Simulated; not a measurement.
# RbBH4: ab initio molecular dynamics

This session takes RbBH4 and sets out to follow short trajectories in a supercell.

Method: DFT PBE, scalar-relativistic, plane waves, PAW.

**1. The starting structure**

The structure is cubic, space group F-43m (No. 216). Conventional cell: a = 6.906 Å, b = 6.906 Å, c = 6.906 Å, α = 90.00°, β = 90.00°, γ = 90.00°. Around Rb (site symmetry -43m) lie 12 H at 2.92 Å. B (site symmetry -43m) is surrounded by 4 H at 1.23 Å. H (site symmetry 3m) has 1 B at 1.23 Å as nearest neighbours.

Coordinates:

```
CELL_PARAMETERS angstrom
0.00000 3.45324 3.45324
3.45324 0.00000 3.45324
3.45324 3.45324 0.00000
ATOMIC_POSITIONS crystal
Rb 0.00000 0.00000 0.00000
B 0.50000 0.50000 0.50000
H 0.60242 0.60242 0.60242
H 0.19275 0.60242 0.60242
H 0.60242 0.60242 0.19275
H 0.60242 0.19275 0.60242
```

The structure comes from the Materials Project (structure only).

**2. Quick check of gap, pressure and forces**

File input.yaml:

```yaml
crystal:
  lattice:
    - [0.0, 3.45324022, 3.45324022]
    - [3.45324022, 0.0, 3.45324022]
    - [3.45324022, 3.45324022, 0.0]
  atoms:
    - { symbol: Rb, position: [0.0, 0.0, 0.0] }
    - { symbol: B, position: [0.5, 0.5, 0.5] }
    - { symbol: H, position: [0.6024152, 0.6024152, 0.6024152] }
    - { symbol: H, position: [0.1927544, 0.6024152, 0.6024152] }
    - { symbol: H, position: [0.6024152, 0.6024152, 0.1927544] }
    - { symbol: H, position: [0.6024152, 0.1927544, 0.6024152] }
basis:
  ecutwfc: 420
kpoints:
  mp_grid: { grid: [4, 4, 4] }
hamiltonian:
  xc: pbe
scf:
  occupations: { method: gaussian, width: 0.1 }
output:
  forces: true
  stress: true
  eigenvalues: true
```

On the command line:

```console
$ dft run input.yaml --threads 4 --pin off --max-ram 5120MiB --backend cpu --events-out ev --progress --plain --runs-dir out
```

The program printed (excerpt; [...] marks lines left out):

```text
Warning: RAYON_NUM_THREADS=4 ignored (pool sized by the plan → 4); use --threads N
[...]
Pseudopotentials: kind: paw
Pseudopotential: Rb, paw, valence charge 9, recommended cutoff 420 eV (normal), Rb.paw
Pseudopotential: B, paw, valence charge 3, recommended cutoff 420 eV (normal), B.paw
Pseudopotential: H, paw, valence charge 1, recommended cutoff 420 eV (normal), H.paw
Functional definition: PBE
[...]
Crystal: 6 atoms, lattice volume = 82.359 Å³
Basis set: ecut = 420 eV, 1639 PW (Γ), exchange–correlation on 72×72×72 points (8 copies of the dense FFT grid, shifted against one another)
Bands: 14, of which v1, the nominal top of the filled ones, is band 8 counted from 1 (7 counted from 0)
Symmetry: 24 space group operations
Space group: F-43m (ITA 216), of the structure as read, at distance tolerance 4.4e-5 Å
k-points: 8 of 64 (time reversal used)
[...]
SCF iter   1: F=—  HF=-3489.116934 eV  |F-HF|=—  |Δ(HF+E_count)|=         —  Δρ=7.10e-4  dr2=7.91e-4  ethr=1.77e-3  ⟨swp⟩=6.1  Hψ=761  notcnv=0
[...]
SCF iter   6: F=-3489.118833 eV  HF=-3489.118833 eV  |F-HF|=1.84e-9  |Δ(HF+E_count)|=   1.09e-7  Δρ=1.02e-6  dr2=1.28e-9  ethr=1.49e-10  ⟨swp⟩=5.8  Hψ=552  notcnv=0
[...]
SCF converged after 6 iterations
Free energy (F): -3489.118833 eV
[...]
E sigma→0 (E₀):  -3489.118833 eV
Fermi energy:    2.142949 eV
[...]
--- Forces (eV/Å), atoms counted from 1 ---
  atom   1  Rb     0.00000000    -0.00000000    -0.00000000
  atom   2  B      0.00000000    -0.00000000     0.00000000
  atom   3  H      0.04640689     0.04640689     0.04640689
  atom   4  H      0.04640689    -0.04640689    -0.04640689
  atom   5  H     -0.04640689    -0.04640689     0.04640689
  atom   6  H     -0.04640689     0.04640689    -0.04640689
[...]
--- Stress (GPa, compression-positive) ---
        0.987082      -0.000000      -0.000000
       -0.000000       0.987082       0.000000
       -0.000000       0.000000       0.987082
  P = ⅓ Tr σ = 0.9871 GPa (9.871 kbar)
--- Band table (eV; the first three rows and the last of 8) ---
  k-point 0: bands = ["-24.5119", "-8.5804", "-8.5804", "-8.5804", "-6.5753", "-0.8949", "-0.8949", "-0.8949", "5.4579", "6.7850", "6.7850", "6.7850", "8.3409"]
[...]
```

Wall time 0.39 s (4 threads of an x86-64 CPU, shared host); peak memory 0.43 GiB.

No relaxation comes first: the listed cell is the starting point.

**3. The perfect supercell on the trajectory's mesh**

File input.yaml:

```yaml
crystal:
  lattice:
    - [0.0, 3.45324022, -3.45324022]
    - [6.90648044, 0.0, 0.0]
    - [-3.45324022, -6.90648044, -3.45324022]
  atoms:
    - { symbol: Rb, position: [0.3333333333, 0.3333333333, 0.6666666667] }
    - { symbol: Rb, position: [0.6666666667, 0.6666666667, 0.3333333333] }
    - { symbol: Rb, position: [0.0, 0.0, 0.0] }
    - { symbol: B, position: [0.0, 0.5, 0.0] }
    - { symbol: B, position: [0.3333333333, 0.8333333333, 0.6666666667] }
    - { symbol: B, position: [0.6666666667, 0.1666666667, 0.3333333333] }
    - { symbol: H, position: [0.9317232, 0.5341384, 0.8634464] }
    - { symbol: H, position: [0.2650565333, 0.8674717333, 0.5301130667] }
    - { symbol: H, position: [0.5983898667, 0.2008050667, 0.1967797333] }
    - { symbol: H, position: [0.0682768, 0.670692, 0.1365536] }
    - { symbol: H, position: [0.4016101333, 0.0040253333, 0.8032202667] }
    - { symbol: H, position: [0.7349434667, 0.3373586667, 0.4698869333] }
    - { symbol: H, position: [0.7951696, 0.3975848, 1.0] }
    - { symbol: H, position: [0.1285029333, 0.7309181333, 0.6666666667] }
    - { symbol: H, position: [0.4618362667, 0.0642514667, 0.3333333333] }
    - { symbol: H, position: [0.2048304, 0.3975848, 1.0] }
    - { symbol: H, position: [0.5381637333, 0.7309181333, 0.6666666667] }
    - { symbol: H, position: [0.8714970667, 0.0642514667, 0.3333333333] }
  symmetry: { detect: false }
basis:
  ecutwfc: 420
kpoints:
  mp_grid: { grid: [2, 2, 2], shift: [0.5, 0.5, 0.5] }
hamiltonian:
  xc: pbe
scf:
  occupations: { method: gaussian, width: 0.1 }
output:
  forces: true
  stress: true
  eigenvalues: true
```

On the command line:

```console
$ dft run input.yaml --threads 4 --pin off --max-ram 5120MiB --backend cpu --events-out ev --progress --plain --runs-dir out
```

The program printed (excerpt; [...] marks lines left out):

```text
Warning: RAYON_NUM_THREADS=4 ignored (pool sized by the plan → 4); use --threads N
[...]
Pseudopotentials: kind: paw
Pseudopotential: Rb, paw, valence charge 9, recommended cutoff 420 eV (normal), Rb.paw
Pseudopotential: B, paw, valence charge 3, recommended cutoff 420 eV (normal), B.paw
Pseudopotential: H, paw, valence charge 1, recommended cutoff 420 eV (normal), H.paw
Functional definition: PBE
[...]
Crystal: 18 atoms, lattice volume = 247.077 Å³
Basis set: ecut = 420 eV, 4863 PW (Γ), exchange–correlation on 72×96×120 points (8 copies of the dense FFT grid, shifted against one another)
Bands: 42, of which v1, the nominal top of the filled ones, is band 24 counted from 1 (23 counted from 0)
Symmetry: 1 space group operations
k-points: 4 of 8 (time reversal used)
[...]
SCF iter   1: F=—  HF=-10467.373905 eV  |F-HF|=—  |Δ(HF+E_count)|=         —  Δρ=6.90e-4  dr2=1.82e-3  ethr=1.77e-3  ⟨swp⟩=10.8  Hψ=1080  notcnv=0  defer=3
[...]
SCF iter   6: F=-10467.379501 eV  HF=-10467.379501 eV  |F-HF|=4.23e-8  |Δ(HF+E_count)|=   4.38e-7  Δρ=3.62e-6  dr2=3.82e-8  ethr=2.08e-10  ⟨swp⟩=10.2  Hψ=676  notcnv=0
[...]
SCF converged after 6 iterations
Free energy (F): -10467.379501 eV
[...]
E sigma→0 (E₀):  -10467.379501 eV
Fermi energy:    2.433673 eV
[...]
--- Forces (eV/Å), atoms counted from 1 ---
  atom   1  Rb     0.00201304     0.00002751    -0.00003274
  atom   2  Rb     0.00201202     0.00003607    -0.00002956
  atom   3  Rb     0.00201653     0.00002974    -0.00003858
  atom   4  B      0.01790964    -0.00018059     0.00018300
  atom   5  B      0.01791544    -0.00018064     0.00018374
  atom   6  B      0.01791252    -0.00018167     0.00017478
  atom   7  H      0.04598658     0.04613340     0.04612523
  atom   8  H      0.04597742     0.04611904     0.04610874
[...]
--- Stress (GPa, compression-positive) ---
        0.984505       0.000005      -0.000010
        0.000005       0.957671       0.068865
       -0.000010       0.068865       0.957663
  P = ⅓ Tr σ = 0.9666 GPa (9.666 kbar)
--- Band table (eV) ---
[...]
```

Run time: 0.93 s. Hardware: 4 threads of an x86-64 CPU, shared host; peak memory 0.59 GiB.

**4. A trajectory at 450 K**

117 steps of 0.5 fs with a Nosé–Hoover thermostat, velocities drawn for 450 K, at 1.01 times the reference volume.

Changes to input.yaml since step 3:

```diff
@@ -2,5 +2,5 @@
   lattice:
-    - [0.0, 3.45324022, -3.45324022]
-    - [6.90648044, 0.0, 0.0]
-    - [-3.45324022, -6.90648044, -3.45324022]
+    - [0.0, 3.4647128631, -3.4647128631]
+    - [6.9294257263, 0.0, 0.0]
+    - [-3.4647128631, -6.9294257263, -3.4647128631]
   atoms:
@@ -24,3 +24,2 @@
     - { symbol: H, position: [0.8714970667, 0.0642514667, 0.3333333333] }
-  symmetry: { detect: false }
 basis:
@@ -32,3 +31,5 @@
 scf:
-  occupations: { method: gaussian, width: 0.1 }
+  occupations: { method: fermi_dirac, width: 0.0388 }
+  lower_state_search: "off"
+  convergence: { dr2_threshold: 1.0e-07 }
 output:
@@ -36,2 +37,8 @@
   stress: true
-  eigenvalues: true
+md:
+  timestep: 0.5
+  n_steps: 117
+  ensemble: nvt_nose_hoover
+  temperature: 450.0
+  initial_velocities: maxwell_boltzmann
+  seed: 82860
```

On the command line:

```console
$ dft run input.yaml --threads 4 --pin off --max-ram 5120MiB --backend cpu --events-out ev --progress --plain --runs-dir out
```

The program printed (excerpt; [...] marks lines left out):

```text
Warning: md: disabling space-group detection — thermal motion breaks the input geometry's symmetry, so no spatial operation reduces the k-mesh or symmetrises the density; time reversal is kept, so that k and −k are solved as one point where they differ and the mesh holds both, and exact [...]
Warning: output.stress: scf.convergence.dr2_threshold = 1e-7 eV (the SCF's general default) is looser than the 1.8e-9 eV advised for a printed stress (1e-10 eV for each atom of the cell: 18). What an SCF threshold leaves in a stress goes as its square root, and in the free energy as the [...]
Warning: RAYON_NUM_THREADS=4 ignored (pool sized by the plan → 4); use --threads N
[...]
Pseudopotentials: kind: paw
Pseudopotential: Rb, paw, valence charge 9, recommended cutoff 420 eV (normal), Rb.paw
Pseudopotential: B, paw, valence charge 3, recommended cutoff 420 eV (normal), B.paw
Pseudopotential: H, paw, valence charge 1, recommended cutoff 420 eV (normal), H.paw
Functional definition: PBE
[...]
Crystal: 18 atoms, lattice volume = 249.547 Å³
Basis set: ecut = 420 eV, 4863 PW (Γ), exchange–correlation on 72×96×120 points (8 copies of the dense FFT grid, shifted against one another)
Bands: 42, of which v1, the nominal top of the filled ones, is band 24 counted from 1 (23 counted from 0)
Symmetry: 1 space group operations
k-points: 4 of 8 (time reversal used)
[...]
SCF iter   1: F=—  HF=-10467.386007 eV  |F-HF|=—  |Δ(HF+E_count)|=         —  Δρ=7.23e-4  dr2=1.99e-3  ethr=1.77e-3  ⟨swp⟩=9.5  Hψ=1048  notcnv=0  defer=5
[...]
md step     0: t =     0.00 fs  T =   450.0 K  F+E_penalty+E_count = -10467.39126686 eV  E_kin = 0.988839 eV  conserved = -10466.40242787 eV  P_inst = 1.0517 GPa  (6 SCF iters)
[...]
md step    10: t =     5.00 fs  T =   248.4 K  F+E_penalty+E_count = -10466.94595425 eV  E_kin = 0.545765 eV  conserved = -10466.40040638 eV  P_inst = 0.2496 GPa  (5 SCF iters)
[...]
md step    20: t =    10.00 fs  T =   225.4 K  F+E_penalty+E_count = -10466.89384287 eV  E_kin = 0.495200 eV  conserved = -10466.40004243 eV  P_inst = 1.2863 GPa  (5 SCF iters)
[...]
md step    30: t =    15.00 fs  T =   401.6 K  F+E_penalty+E_count = -10467.28024661 eV  E_kin = 0.882467 eV  conserved = -10466.40243290 eV  P_inst = 1.0464 GPa  (5 SCF iters)
[...]
md step    39: t =    19.50 fs  T =   218.8 K  F+E_penalty+E_count = -10466.87339179 eV  E_kin = 0.480755 eV  conserved = -10466.40049230 eV  P_inst = 0.2835 GPa  (2 SCF iters)
md step    40: t =    20.00 fs  T =   218.9 K  F+E_penalty+E_count = -10466.87368557 eV  E_kin = 0.481032 eV  conserved = -10466.40083075 eV  P_inst = 0.2938 GPa  (5 SCF iters)
```

[end of part 1 of 2]
